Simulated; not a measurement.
**Ti: stress in a strained cell**

Aim: deform Ti (z strained by +2 % at fixed volume) and compute stress, forces and field gradients with LAPW, PAW and all-electron datasets made for the crystal.

Method: DFT PBE, scalar-relativistic.

## Step 1: The starting structure

Symmetry: Fm-3m, No. 225, cubic system. The conventional cell has a = 4.060 Å, b = 4.060 Å, c = 4.060 Å, α = 90.00°, β = 90.00°, γ = 90.00°. Around Ti (site symmetry m-3m) lie 12 Ti at 2.87 Å.

Coordinates:

```
Ti
1.0
     0.00000    2.03000    2.03000
     2.03000    0.00000    2.03000
     2.03000    2.03000    0.00000
Ti
1
Direct
  0.00000 0.00000 0.00000
```

## Step 2: The deformed structure

Space group Fm-3m before, I4/mmm after.

## Step 3: LAPW, all electrons

input.yaml reads:

```yaml
crystal:
  lattice:
    - [0.0, 2.0099995123, 2.0706]
    - [2.0099995123, 0.0, 2.0706]
    - [2.0099995123, 2.0099995123, 0.0]
  atoms:
    - { symbol: Ti, position: [0.0, 0.0, 0.0] }
kpoints:
  mp_grid: { grid: [14, 14, 14] }
scf:
  occupations: { method: fermi_dirac, width: 0.05 }
hamiltonian:
  xc: pbe
  pseudopotentials: { kind: all_electron, lapw: { basis_error: 0.00025 } }
output:
  forces: true
  stress: true
  eigenvalues: true
```

Log, shortened:

```text
LAPW: plane waves up to 8.333 Å⁻¹, error target 2.5e-4 eV per atom; small_component_spin mean_spin; Ti in spheres of 1.421 Å, 12 of its electrons in bands, Dirac shells []
[...]
Pseudopotentials: kind: all_electron
Pseudopotential: Ti, LAPW, valence charge 12, Koelling and Harmon's equation, gaussian nucleus
Functional definition: PBE
[...]
Crystal: 1 atoms, lattice volume = 16.731 Å³
Basis set: ecut = 264.53933879365843 eV, 169 PW (Γ), exchange–correlation at level 2
Bands: 10, of which v1, the nominal top of the filled ones, is band 6 counted from 1 (5 counted from 0)
Symmetry: 16 space group operations
Space group: I4/mmm (ITA 139), of the structure as read, at distance tolerance 2.6e-5 Å
k-points: 244 of 2744
[...]
SCF iter   1: F=—  HF=-23233.429840 eV  |F-HF|=—  |Δ(HF+E_count)|=         —  Δρ=2.23e-2  dr2=5.29e-2  ethr=4.34e-4  ⟨swp⟩=2.9  Hψ=18128  notcnv=0
[...]
the basis was enlarged: its passes take 347.0 KiB over the memory plan, 1 of 1 planned eigensolver slots
[...]
SCF iter   6: F=-23233.269560 eV  HF=-23233.269560 eV  |F-HF|=7.79e-10  |Δ(HF+E_count)|=   1.73e-7  Δρ=2.50e-6  dr2=6.47e-10  ethr=1.00e-9  ⟨swp⟩=2.2  Hψ=7246  notcnv=0
[...]
SCF converged after 6 iterations
Free energy (F): -23233.269560 eV
[...]
E sigma→0 (E₀):  -23233.262406 eV
Entropy (-TS):   -0.014306 eV (-14.306 meV/atom)
Fermi energy:    14.287478 eV
[...]
--- Forces (eV/Å), atoms counted from 1 ---
  atom   1  Ti    -0.00000000     0.00000000     0.00000000
[...]
--- Stress (GPa, compression-positive) ---
        4.717175       0.000000       0.000000
        0.000000       4.717175       0.000000
        0.000000       0.000000       3.843864
  P = ⅓ Tr σ = 4.4261 GPa (44.261 kbar)
--- Band table (eV; the first three rows and the last of 244) ---
  k-point 0: bands = ["-42.3090", "-18.1433", "-18.1377", "-18.1377", "8.1432", "15.0331", "15.2815", "15.2815", "16.7665", "17.0566"]
[...]
```

Run time: 7.9 s. Hardware: 1 thread, shared host.

This run gives: pressure 4.43 GPa; no gap.

## Step 4: PAW with frozen cores

input.yaml: that of step 3 with these lines changed.

```diff
@@ -13,3 +13,3 @@
   xc: pbe
-  pseudopotentials: { kind: all_electron, lapw: { basis_error: 0.00025 } }
+  pseudopotentials: { kind: paw }
 output:
@@ -18 +18,2 @@
   eigenvalues: true
+  efg: { contact_densities: true }
```

Log, shortened:

```text
[...]
Pseudopotentials: kind: paw
Pseudopotential: Ti, paw, valence charge 12, recommended cutoff 420 eV (normal)
[... 1 set-up line as earlier in the session ...]
[...]
Crystal: 1 atoms, lattice volume = 16.731 Å³
Basis set: ecut = 420 eV, 331 PW (Γ), exchange–correlation on 40×40×40 points (8 copies of the dense FFT grid, shifted against one another)
Bands: 10, of which v1, the nominal top of the filled ones, is band 6 counted from 1 (5 counted from 0)
[... 2 set-up lines as earlier in the session ...]
k-points: 244 of 2744
[...]
SCF iter   1: F=—  HF=-2499.605254 eV  |F-HF|=—  |Δ(HF+E_count)|=         —  Δρ=2.77e-3  dr2=3.67e-4  ethr=1.77e-3  ⟨swp⟩=4.4  Hψ=12777  notcnv=0
[...]
SCF iter   6: F=-2499.605406 eV  HF=-2499.605406 eV  |F-HF|=9.19e-10  |Δ(HF+E_count)|=  4.96e-10  Δρ=2.77e-6  dr2=1.20e-9  ethr=5.13e-11  ⟨swp⟩=1.3  Hψ=7480  notcnv=0
[...]
SCF converged after 6 iterations
Free energy (F): -2499.605406 eV
[...]
E sigma→0 (E₀):  -2499.598251 eV
Entropy (-TS):   -0.014310 eV (-14.310 meV/atom)
Fermi energy:    13.857706 eV
[...]
--- Forces (eV/Å), atoms counted from 1 ---
  atom   1  Ti     0.00000000     0.00000000     0.00000000
[...]
--- Stress (GPa, compression-positive) ---
        4.721114       0.000000       0.000000
        0.000000       4.721114       0.000000
        0.000000       0.000000       3.848542
  P = ⅓ Tr σ = 4.4303 GPa (44.303 kbar)
--- PAW observables at the nuclei: V_zz in 10²¹ V/m², potentials from the cell's mean, atoms counted from 1 ---
  atom   1  Ti V_zz =    -0.390720   η = 0.0000   by run symmetry: allowed
            electrostatic potential = -2531.987675 V   contact ρ = 56791.839841 e/Å³
--- Band table (eV; the first three rows and the last of 244) ---
  k-point 0: bands = ["-42.7370", "-18.5707", "-18.5651", "-18.5651", "7.7127", "14.6027", "14.8511", "14.8511", "16.3367", "16.6270"]
[...]
```

Run time: 2.1 s. Hardware: 1 thread, shared host.

Result: pressure 4.43 GPa; no gap; Vzz Ti -0.39 (η = 0.00) (10²¹ V/m²).

## Step 5: Datasets made for this crystal

input.yaml: that of step 4 with these lines changed.

```diff
@@ -13,3 +13,3 @@
   xc: pbe
-  pseudopotentials: { kind: paw }
+  pseudopotentials: { kind: all_electron, datasets: crystal }
 output:
```

Log, shortened:

```text
[...]
band count auto-derived: 7 (N_el = 4.0; filled up to band 2; 6 by the electrons, moments and atoms)
[...]
[... 1 set-up line as earlier in the session ...]
Pseudopotential: Ti, paw, valence charge 12, recommended cutoff 260 eV (normal), Koelling and Harmon's equation, gaussian nucleus
[... 1 set-up line as earlier in the session ...]
[...]
Crystal: 1 atoms, lattice volume = 16.731 Å³
Basis set: ecut = 260 eV, 169 PW (Γ), exchange–correlation on 32×32×30 points (8 copies of the dense FFT grid, shifted against one another)
Bands: 7, of which v1, the nominal top of the filled ones, is band 2 counted from 1 (1 counted from 0)
[... 2 set-up lines as earlier in the session ...]
k-points: 244 of 2744
[...]
SCF iter   1: F=—  HF=-23233.500638 eV  |F-HF|=—  |Δ(HF+E_count)|=         —  Δρ=6.14e-2  dr2=6.26e-1  ethr=1.57e-2  ⟨swp⟩=2.1  Hψ=10625  notcnv=0
[...]
Fermi energy:    14.287464 eV
[...]
  The terms above E_closure are by the made datasets' own strengths, without shells solved beside the bands.
--- Forces (eV/Å), atoms counted from 1 ---
  atom   1  Ti    -0.00000000    -0.00000000    -0.00000000
[...]
--- Stress (GPa, compression-positive) ---
        4.717658       0.000000       0.000000
        0.000000       4.717658       0.000000
        0.000000       0.000000       3.844195
  P = ⅓ Tr σ = 4.4265 GPa (44.265 kbar)
  It holds what live shells' own plane waves past their cutoff add
--- PAW observables at the nuclei: V_zz in 10²¹ V/m², potentials from the cell's mean, atoms counted from 1 ---
  atom   1  Ti V_zz =    -0.378163   η = 0.0000   by run symmetry: allowed
            electrostatic potential = -2531.906060 V   contact ρ = 56839.233582 e/Å³
--- Band table (eV; the first three rows and the last of 244) ---
  k-point 0: bands = ["8.1432", "15.0331", "15.2815", "15.2815", "16.7665"]
[...]
```

It took 4.5 s on 1 thread, shared host.

Result: pressure 4.43 GPa; no gap; Vzz Ti -0.38 (η = 0.00) (10²¹ V/m²).

## Step 6: Stress and forces compared

Stress (GPa, compression positive):

```tsv
method	xx	yy	zz	yz	xz	xy
LAPW	4.72	4.72	3.84	0.00	0.00	0.00
PAW	4.72	4.72	3.85	0.00	0.00	0.00
crystal datasets	4.72	4.72	3.84	0.00	0.00	0.00
```

```
          method  pressure (GPa)  Vzz Ti (10²¹ V/m²)  SCF cycles, all passes   time
            LAPW            4.43                   –                       6  7.9 s
             PAW            4.43               -0.39                       6  2.1 s
crystal datasets            4.43               -0.38                       7  4.5 s
```

## Step 7: Summary of results

| quantity | value |
| --- | --- |
| pressure | LAPW 4.43, PAW 4.43, crystal datasets 4.43 GPa |
| largest shear or deviatoric stress (LAPW) | 0.58 GPa |

The largest part of the stress beyond the pressure is 0.58 GPa in size, in the zz component. No run of the undeformed cell stands beside it, so the pressure holds what the given cell had before the change. PAW: stress within 0.01 GPa of LAPW. Crystal datasets: stress within 0.01 GPa of LAPW.
